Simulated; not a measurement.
# Ca3AsP: the effect of target pressure

Crystal: Ca3AsP.

```
As Ca P
1.0
     5.33390    0.00000    0.00000
     0.00000    5.33390    0.00000
     0.00000    0.00000    5.33390
As Ca P
1 3 1
Direct
  0.00000 0.00000 0.00000
  0.50000 0.50000 0.00000
  0.50000 0.00000 0.50000
  0.00000 0.50000 0.50000
  0.50000 0.50000 0.50000
```

The cell comes from a database or a generator and needn't be the stable form of this composition.

Alike in all runs:

```yaml
Program: an electronic-structure code
Task: relaxation of cell and atoms
Functional: PBE
Potentials_or_basis: built-in PAW
Cutoff: "420 eV (not typed: the program's choice for these potentials)"
k_mesh: 5 × 5 × 5
Occupations: fermi-dirac, width 0.05 eV
Spin: no spin polarisation
```

Each run relaxes the cell or the atoms first.

```tsv
target pressure	relaxed volume (Å³/atom)	gap on the mesh (eV)
0 GPa	30.28	0.19
2 GPa	?	?
5 GPa	27.27	0.43
10 GPa	25.28	0.61
20 GPa	22.58	0.44
30 GPa	20.74	0.08
```

Q: What does the run with target pressure 2 GPa give?

A: Relaxed volume 28.90 Å³/atom; gap on the mesh 0.30 eV.

Worked out: In Murnaghan's law V^(-B') rises as a straight line in P. The other rows fit best with B' = 3.2, V0 = 30.28 Å³/atom and B0 = 41 GPa, which gives 28.93 Å³/atom at 2 GPa, against the run's 28.90. A parabola through the other rows of the gap on the mesh, of slope 0.0457 eV per GPa there, gives 0.31 eV, against the run's 0.30.

Caveats: odd divisions of the mesh miss points on the zone boundary, where band edges often lie, so the gap on the mesh can be too wide; the plane-wave basis is chosen anew once the cell has moved, so the energies of steps on either side of that aren't comparable; the volume moved by over 15 % (some runs).

A k mesh can miss the band edges.

Timing: 6 timed runs behind this (PBE cell relaxation; inputs of 5 atoms) took 2.3 to 5.1 s of wall time each (median 3.7 s), on 2 threads of AMD EPYC 9R45 (Zen 5). Launch command: `dft run input.yaml --threads 2 --pin off --max-ram 5632MiB --backend cpu --events-out ev --progress --plain --runs-dir out`. The hosts were shared, so the times are rough. The program was a development build.
